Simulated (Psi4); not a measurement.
# PbO (SMILES [O][Pb]) at BB1K/def2-TZVPP (density fitting, core potential, C-PCM n-heptane)

Aim: the energy change on altering one bond length of PbO at BB1K/def2-TZVPP (density fitting, core potential, C-PCM n-heptane), from 2 runs. 

Program for the calculation: Psi4 1.11.

3 further runs of the same task are left out: 1 that didn't finish, 2 set aside as unsound or not needed.

**What is known from experiment.**

The most precise values concern the v = 5 level of the excited C′ state of ²⁰⁸PbO. Double-resonance laser spectroscopy of the a–C′ band, on isotopically enriched vapour at 973 K, gives a rotational constant B₅ = 0.2395 ± 0.0003 cm⁻¹ [1]. Vibrational averaging puts B₅ below the equilibrium constant of C′. The vibrational energy is G(5) = 2625.1 ± 0.1 cm⁻¹, taking Te = 24947 cm⁻¹ from earlier work [1]; a revised Te would shift G(5) equally in the opposite sense.

Four other states were seen in emission to the ground state X from flames of lead vapour and ozone at 500–600 K [2]. The a–X (0,0) band lies at 15912 cm⁻¹ from a fit to band heads, and the B–X (0,0) head was observed at 22178 cm⁻¹ [2]. The terms linear in v′ are 478.4 cm⁻¹ for a and 502.0 cm⁻¹ for B, with quadratic terms of −2.5 and −3.8 cm⁻¹ [2]. The authors regard earlier literature constants for a, A and B as better determined than their own [2]. Minimum-to-minimum energies lie above the (0,0) positions by roughly 0.01–0.02 eV, since X has the larger zero-point energy.

For A, the part of the emission that follows laser excitation of the ozone gives a (0,0) head at 19708 cm⁻¹ and a linear term of 441.9 cm⁻¹, under a tentative assignment [2]. Individual heads depart from the A and b fits by up to several tens of cm⁻¹ [2].

The b state has a linear term of 441.0 cm⁻¹ and a head at 16297 cm⁻¹ assigned as (0,0) [2]. This assignment is tentative: the numbering rests on band positions without isotope shifts and could be off by a whole vibrational quantum.

Sources

[1] "Preparation and detection of states with simultaneous spin alignment and molecular orientation in PbO" (2008, arXiv:0807.4851)
[2] "A Study of the Chemiluminescence of the Pb + O3 Reactions" (1976, doi:10.6028/jres.080A.018)

This is context; the session makes no direct comparison.

### Step 1. Starting point

PbO has 2 atoms, charge 0, and is taken as a singlet. SMILES: `[O][Pb]`. Geometry: the measured bond length.

Bond lengths: O1–Pb2 1.922 Å.

### Step 2. The charge distribution at BB1K/def2-TZVPP (density fitting, core potential, C-PCM n-heptane)

Input file calc.dat:

```
memory 1600 mb

molecule geom {
  0 1
  O      0.000000     0.000000     0.000000
  Pb     0.000000     0.000000     1.921813
  symmetry c1
}

set {
  basis    def2-TZVPP
  scf_type df
  pcm      true
}

pcm = {
  Units = Angstrom
  Medium {
    SolverType = CPCM
    Solvent = C7H16
  }
  Cavity {
    Type = GePol
    RadiiSet = UFF
    Scaling = False
    Area = 0.4
    Mode = Implicit
  }
}

result, w = energy("bb1k", return_wfn=True)
oeprop(w, "MULTIPOLE(3)", "LOWDIN_CHARGES", "MULLIKEN_CHARGES", "ESP_AT_NUCLEI", title="BB1K")
```

Command:

```console
psi4 calc.dat calc.out -n 1
```

calc.out:

```text
[...]
    !!!  WARNING: ECP capability is in beta. Please check occupations closely.  !!!
[...]
  Running in c1 symmetry.
[...]
  Nuclear repulsion =   48.462149583710804
[...]
  Multiplicity = 1
[...]
  Nalpha       = 15
  Nbeta        = 15
[...]
    Number of basis functions: 81
[...]
 WARNING: Atomic UHF is not converging! Try casting from a smaller basis or call Rob at CCMST.
   -------------------------
[...]
   @DF-RKS iter   1:  -267.56685327165798   -1.25032e+00   1.27065e-02 DIIS/ADIIS
[...]
   @DF-RKS iter  11:  -268.02833388384761   -3.66532e-09   1.15320e-07 DIIS
[...]
    Orbital Energies [Eh]
    ---------------------
    Doubly Occupied:
       1A    -19.454345     2A     -5.676774     3A     -3.478417
       4A     -3.478417     5A     -3.464436     6A     -0.989570
       7A     -0.923713     8A     -0.923710     9A     -0.912064
      10A     -0.912064    11A     -0.852146    12A     -0.501637
      13A     -0.292934    14A     -0.292934    15A     -0.286122
[...]
  @DF-RKS Final Energy:  -268.02833388384761
   => Energetics <=
    Nuclear Repulsion Energy =             48.4621495837108043
    One-Electron Energy =                -537.2269449425798484
    Two-Electron Energy =                 235.5548246241848744
    DFT Exchange-Correlation Energy =     -14.7999651637140648
    Empirical Dispersion Energy =           0.0000000000000000
    VV10 Nonlocal Energy =                  0.0000000000000000
    PCM Polarization Energy =              -0.0183979854493900
    Total Energy =                       -268.0283338838476084
[...]
 Multipole Moments:
 ------------------------------------------------------------------------------------
     Multipole            Electronic (a.u.)      Nuclear  (a.u.)        Total (a.u.)
 ------------------------------------------------------------------------------------
 L = 1.  Multiply by 2.5417464519 to convert [e a0] to [Debye]
 Dipole X            :          0.0000005            0.0000000            0.0000005
 Dipole Y            :         -0.0000001            0.0000000           -0.0000001
 Dipole Z            :         23.7459456          -21.2728729            2.4730727
 Magnitude           :                                                    2.4730727
 L = 2.  Multiply by 1.3450342976 to convert [e a0^2] to [Debye ang]
 Quadrupole XX       :        -21.8514389            0.0000000          -21.8514389
 Quadrupole XY       :          0.0000001            0.0000000            0.0000001
[...]
  Mulliken Charges: (a.u.)
   Center  Symbol    Alpha    Beta     Spin     Total
       1     O     4.41222  4.41222  0.00000 -0.82443
       2    PB    10.58778 10.58778  0.00000  0.82443
   Total alpha = 15.00000, Total beta = 15.00000, Total charge =  0.00000
  Lowdin Charges: (a.u.)
   Center  Symbol    Alpha    Beta     Spin     Total
       1     O     4.31303  4.31303  0.00000 -0.62605
       2    PB    10.68697 10.68697  0.00000  0.62605
  Total alpha = 15.00000, Total beta = 15.00000, Total charge = -0.00000
[...]
```

Run time: 3.6 s. Hardware: 1 thread of Intel Xeon 6975P-C (Granite Rapids), shared host; peak memory 0.44 GiB.

Atomic charges (e):

```csv
atom,Löwdin,Mulliken
O1,-0.626,-0.824
Pb2,+0.626,+0.824
```

### Step 3. The distorted shape at the same level

Input file run.py:

```python
import psi4

psi4.set_memory(1600000000)
psi4.set_num_threads(1)
psi4.core.set_output_file('opb.out', False)

m = psi4.geometry("""
0 1
O      0.00000000     0.00000000    -0.36318079
Pb     0.00000000     0.00000000     3.63170023
units au
symmetry c1
""")

psi4.set_options({
    'basis': 'def2-TZVPP',
    'scf_type': 'df',
    'pcm': True,
})
psi4.pcm_helper("""
  Units = Angstrom
  Medium {
    SolverType = CPCM
    Solvent = C7H16
  }
  Cavity {
    Type = GePol
    RadiiSet = UFF
    Scaling = False
    Area = 0.4
    Mode = Implicit
  }
""")

e, wfn = psi4.energy('BB1K', molecule=m, return_wfn=True)
psi4.oeprop(wfn, 'MULTIPOLE(3)', 'LOWDIN_CHARGES', 'MULLIKEN_CHARGES', 'ESP_AT_NUCLEI')
print('E =', round(e, 9))
```

Command:

```console
python run.py
```

opb.out (excerpt; [...] marks lines left out):

```text
[...]
  Running in c1 symmetry.
[...]
  Nuclear repulsion =   44.056380933217397
[...]
  Multiplicity = 1
[...]
  Nalpha       = 15
  Nbeta        = 15
[...]
    Number of basis functions: 81
[...]
   @DF-RKS iter   1:  -267.50488437118639   -1.37708e+00   1.30739e-02 ADIIS/DIIS
[...]
   @DF-RKS iter  10:  -268.00845847750492   -1.83541e-07   6.87476e-07 DIIS
[...]
  @DF-RKS Final Energy:  -268.00845847750492
   => Energetics <=
    Nuclear Repulsion Energy =             44.0563809332173975
    One-Electron Energy =                -528.2844272700579040
    Two-Electron Energy =                 231.0030138064508378
    DFT Exchange-Correlation Energy =     -14.7596490992824485
    Empirical Dispersion Energy =           0.0000000000000000
    VV10 Nonlocal Energy =                  0.0000000000000000
    PCM Polarization Energy =              -0.0237768478327951
    Total Energy =                       -268.0084584775049166
[...]
 Multipole Moments:
 ------------------------------------------------------------------------------------
     Multipole            Electronic (a.u.)      Nuclear  (a.u.)        Total (a.u.)
 ------------------------------------------------------------------------------------
 L = 1.  Multiply by 2.5417464519 to convert [e a0] to [Debye]
 Dipole X            :         -0.0000005            0.0000000           -0.0000005
 Dipole Y            :          0.0000002            0.0000000            0.0000002
 Dipole Z            :         26.4538310          -23.4002233            3.0536077
 Magnitude           :                                                    3.0536077
 L = 2.  Multiply by 1.3450342976 to convert [e a0^2] to [Debye ang]
 Quadrupole XX       :        -22.0772085            0.0000000          -22.0772085
 Quadrupole XY       :         -0.0000022            0.0000000           -0.0000022
[...]
  Mulliken Charges: (a.u.)
   Center  Symbol    Alpha    Beta     Spin     Total
       1     O     4.42405  4.42405  0.00000 -0.84809
       2    PB    10.57595 10.57595  0.00000  0.84809
   Total alpha = 15.00000, Total beta = 15.00000, Total charge =  0.00000
  Lowdin Charges: (a.u.)
   Center  Symbol    Alpha    Beta     Spin     Total
       1     O     4.34511  4.34511  0.00000 -0.69022
       2    PB    10.65489 10.65489  0.00000  0.69022
  Total alpha = 15.00000, Total beta = 15.00000, Total charge = -0.00000
```

On the terminal:

```text
E = -268.008458478
```

It took 3.6 s on 1 thread of Intel Xeon 6975P-C (Granite Rapids), shared host; peak memory 0.44 GiB.

Atomic charges (e):

```
atom  Löwdin  Mulliken
  O1  -0.690    -0.848
 Pb2  +0.690    +0.848
```

### Step 4. Outcome

Level: BB1K/def2-TZVPP (density fitting, core potential, C-PCM n-heptane).

| quantity | value |
| --- | --- |
| first shape: total energy | -268.02833 Eh |
| first shape: dipole moment | 6.29 D |
| first shape: HOMO energy | -7.79 eV |
| first shape: LUMO energy | -1.26 eV |
| first shape: HOMO–LUMO gap | 6.53 eV |
| first shape: solvent term in the energy | -48.3 kJ/mol |
| distorted shape: total energy | -268.00846 Eh |
| distorted shape: dipole moment | 7.76 D |
| distorted shape: HOMO energy | -7.35 eV |
| distorted shape: LUMO energy | -1.64 eV |
| distorted shape: HOMO–LUMO gap | 5.71 eV |
| distorted shape: solvent term in the energy | -62.4 kJ/mol |
| energy change with the O1–Pb2 bond stretched from 1.922 to 2.114 Å | 0.541 eV |

**Reading.** With the O1–Pb2 bond stretched from 1.922 to 2.114 Å the energy rises by 0.54 eV (12.5 kcal/mol). The first shape isn't relaxed at this level, so the change isn't measured from a minimum.
